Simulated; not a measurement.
# C7H7NO2: a spread of methods and bases, part 2 of 2

Gaussian basis; the settings change from run to run.

## Step 9: wB97M-V/def2-mTZVPP

in.yaml

```yaml
crystal:
  periodic: [false, false, false]
  atoms:
    - {symbol: C, position_ang: [1.889371, -1.685416, -0.125884]}
    - {symbol: C, position_ang: [0.739401, -0.735335, -0.257986]}
    - {symbol: C, position_ang: [0.125727, -0.516800, -1.489646]}
    - {symbol: C, position_ang: [-0.921713, 0.381734, -1.626414]}
    - {symbol: C, position_ang: [-1.386046, 1.086433, -0.529512]}
    - {symbol: C, position_ang: [-0.774162, 0.860911, 0.689672]}
    - {symbol: N, position_ang: [-1.254457, 1.592036, 1.867662]}
    - {symbol: O, position_ang: [-2.167670, 2.372618, 1.708349]}
    - {symbol: O, position_ang: [-0.708321, 1.371418, 2.927009]}
    - {symbol: C, position_ang: [0.271031, -0.031280, 0.843818]}
    - {symbol: H, position_ang: [1.811846, -2.504192, -0.843015]}
    - {symbol: H, position_ang: [1.939828, -2.110794, 0.877330]}
    - {symbol: H, position_ang: [2.837870, -1.173266, -0.313716]}
    - {symbol: H, position_ang: [0.475435, -1.064577, -2.358537]}
    - {symbol: H, position_ang: [-1.382600, 0.531536, -2.595362]}
    - {symbol: H, position_ang: [-2.201962, 1.791966, -0.599034]}
    - {symbol: H, position_ang: [0.706403, -0.166994, 1.825267]}
basis:
  gaussian: {orbitals: def2-mTZVPP}
hamiltonian: {xc: {name: wB97M-V}}
```

On the command line:

```bash
dft run in.yaml --threads 2 --pin off --events-out ev --progress --plain --max-ram 22528MiB --backend cpu
```

The program printed, cut to the lines that bear on the results:

```text
Functional definition: wB97M-V
  name "wB97M-V"
  cite "Mardirossian & Head-Gordon, J. Chem. Phys. 144, 214110 (2016) doi:10.1063/1.4952647"
  cite "Becke, J. Chem. Phys. 107, 8554 (1997) doi:10.1063/1.475007"
  cite "Vydrov & Van Voorhis, J. Chem. Phys. 133, 244103 (2010) doi:10.1063/1.3521275"
  # Of w^i u^j: cxij and so on, Table III.
[...]
  gx(w, u) = 1 - cx + cx01*u + cx10*w
  gss(w, u) = css00 + css04*u^4 + css10*w + css20*w^2 + css43*w^4*u^3
  gos(w, u) = cos00 + cos10*w + (cos20 + cos21*u)*w^2 + (cos60 + cos61*u)*w^6
[...]
      + integral(e_c_pw_mod_opposite_spin*gos(b97_w_opposite, b97_u_opposite)) + vv10(b, c)
2150 factors; their error is unknown
511 factors; integrals over basis functions are off by at most 8.7e-6 eV
[...]
mean field -12954.35356569 eV, -476.0637127630 hartree, gradient 7.6e-5 eV, S^2 0.000000; 0 other end points of the search recorded, 0 dependent functions left out
reference -12954.35361280 eV, -476.0637144942 hartree; 36, 36 occupied and 204, 204 virtual orbitals, 2150 factors
Total energy: -12954.35361280 eV, -476.0637144942 hartree
```

Run time: 17 s. Hardware: 2 threads of AMD EPYC 7R13, shared host; peak memory 0.9 GiB.

## Step 10: PBE0/def2-TZVPP

Set apart from the defaults: unrestricted orbitals, atoms shaken by 0.03 Å, the search for lower states set to off.

in.yaml

```yaml
crystal:
  periodic: [false, false, false]
  atoms:
    - {symbol: C, position_ang: [1.830373, -1.670478, -0.095945]}
    - {symbol: C, position_ang: [0.713927, -0.767266, -0.263560]}
    - {symbol: C, position_ang: [0.089993, -0.467587, -1.466531]}
    - {symbol: C, position_ang: [-0.894564, 0.360816, -1.696270]}
    - {symbol: C, position_ang: [-1.376820, 1.097270, -0.500027]}
    - {symbol: C, position_ang: [-0.781665, 0.835434, 0.708535]}
    - {symbol: N, position_ang: [-1.222251, 1.592112, 1.891677]}
    - {symbol: O, position_ang: [-2.157458, 2.397978, 1.763199]}
    - {symbol: O, position_ang: [-0.711775, 1.363472, 2.892408]}
    - {symbol: C, position_ang: [0.186269, -0.084195, 0.837519]}
    - {symbol: H, position_ang: [1.774495, -2.511684, -0.834348]}
    - {symbol: H, position_ang: [1.948965, -2.133218, 0.888800]}
    - {symbol: H, position_ang: [2.863105, -1.156509, -0.234993]}
    - {symbol: H, position_ang: [0.490671, -1.087874, -2.408162]}
    - {symbol: H, position_ang: [-1.363928, 0.551876, -2.632262]}
    - {symbol: H, position_ang: [-2.203630, 1.780378, -0.569626]}
    - {symbol: H, position_ang: [0.677597, -0.192582, 1.814410]}
basis:
  gaussian: {orbitals: def2-TZVPP}
magnetization: {spin_polarized: true, initial_magnetization: 0}
hamiltonian: {xc: {name: PBE0}}
scf: {lower_state_search: off}
output: {forces: true}
```

On the command line:

```bash
dft run in.yaml --threads 2 --pin off --events-out ev --progress --plain --max-ram 22528MiB --backend cuda --devices 0, --max-vram 18GiB
```

The program printed, cut to the lines that bear on the results:

```text
Functional definition: PBE0
  name "PBE0"
  cite "Adamo & Barone, J. Chem. Phys. 110, 6158 (1999) doi:10.1063/1.478522"
  cite "Perdew, Burke & Ernzerhof, Phys. Rev. Lett. 77, 3865 (1996) doi:10.1103/PhysRevLett.77.3865"
  parent pbe
[...]
2130 factors; their error is unknown
[...]
mean field -12943.87034365 eV, -475.6784614588 hartree, gradient 2.4e-6 eV, S^2 0.000000; 0 other end points of the search recorded, 0 dependent functions left out
[...]
reference -12943.87037886 eV, -475.6784627526 hartree; 36, 36 occupied and 372, 372 virtual orbitals, 2130 factors
Total energy: -12943.87037886 eV, -475.6784627526 hartree
Atom 0 at     1.830373    -1.670478    -0.095945 Å, force     2.873720    -1.224450    -0.853105 eV/Å
Atom 1 at     0.713927    -0.767266    -0.263560 Å, force    -1.772137     1.724920     1.494826 eV/Å
[...]
Atom 9 at     0.186269    -0.084195     0.837519 Å, force     2.843546    -1.436389     0.836804 eV/Å
Atom 10 at     1.774495    -2.511684    -0.834348 Å, force     0.224818     0.689228     0.497293 eV/Å
Atom 11 at     1.948965    -2.133218     0.888800 Å, force    -0.514394     0.190798     0.008516 eV/Å
Atom 12 at     2.863105    -1.156509    -0.234993 Å, force    -1.651397    -0.637931    -0.124120 eV/Å
Atom 13 at     0.490671    -1.087874    -2.408162 Å, force    -0.767201     1.371364     2.025091 eV/Å
Atom 14 at    -1.363928     0.551876    -2.632262 Å, force    -0.117566    -0.042196    -0.575677 eV/Å
Atom 15 at    -2.203630     1.780378    -0.569626 Å, force    -0.071256     0.247012     0.012785 eV/Å
Atom 16 at     0.677597    -0.192582     1.814410 Å, force    -0.391581    -0.119984    -0.364022 eV/Å
Dipole moment:     0.441741    -0.558565    -0.669423 e Å
Checks for a lower state left out: stability, starts, cluster_reference, orbital_swaps, neighbouring_geometries, increment
```

It took 3.5 s on 1 × H100 (card shared with other runs) with 2 threads of AMD EPYC 7R13, shared host; peak host memory 1.1 GiB.

Largest force 7.097 eV/Å, dipole 4.69 D, ⟨S²⟩ 0.000.

## Step 11: The runs in one table

| level | charge | multiplicity | geometry | functions | energy (eV) | time |
| --- | --- | --- | --- | --- | --- | --- |
| PBE0-DH/def2-TZVPD | 0 | 1 | relaxed | 439 | -12944.750 | 16 s |
| PBE-QIDH/cc-pVTZ | 0 | 1 | shaken | 398 | -12928.608 | 41 s |
| wB97M-V/aug-cc-pVTZ | 0 | 1 | relaxed | 621 | -12954.711 | 36 s |
| wB97/cc-pVTZ-DK | 0 | 1 | relaxed | 398 | -12963.198 | 4.5 s |
| PBEsol/aug-cc-pVDZ | -1 | 2 | shaken | 293 | -12886.982 | 17 s |
| PBEsol/def2-SVP | 0 | 1 | relaxed | 175 | -12880.238 | 3.9 s |
| wB97X/def2-TZVP | 0 | 1 | relaxed, point charge | 352 | -12955.947 | 2.8 s |
| wB97M-V/def2-mTZVPP | 0 | 1 | relaxed | 240 | -12954.354 | 17 s |
| PBE0/def2-TZVPP | 0 | 1 | shaken | 408 | -12943.870 | 3.5 s |

## Step 12: Summary of results

This closing draws on all 2 parts.

| quantity | value |
| --- | --- |
| runs | 9 |
| quickest | wB97X/def2-TZVP, 2.8 s |
| slowest | PBE-QIDH/cc-pVTZ, 41 s |
| spread of total energies, same state and geometry | 83.0 eV |
| dipole, same state and geometry | 4.50 to 4.83 D |

What this shows: PBE-QIDH/cc-pVTZ took 14 times as long as wB97X/def2-TZVP. The jobs differ in tasks and options as well as level. Total energies at one charge and spin differ by 83 eV between levels, so only differences within one level mean anything. At the PBE0-D4/def2-TZVP geometry and in the same state, runs without warnings or point charges leave forces up to 1.14 eV/Å (PBEsol/def2-SVP), against 20.2 eV/Å where the atoms were moved. At that geometry and state the dipole changes by 7 % between the lowest and highest value.
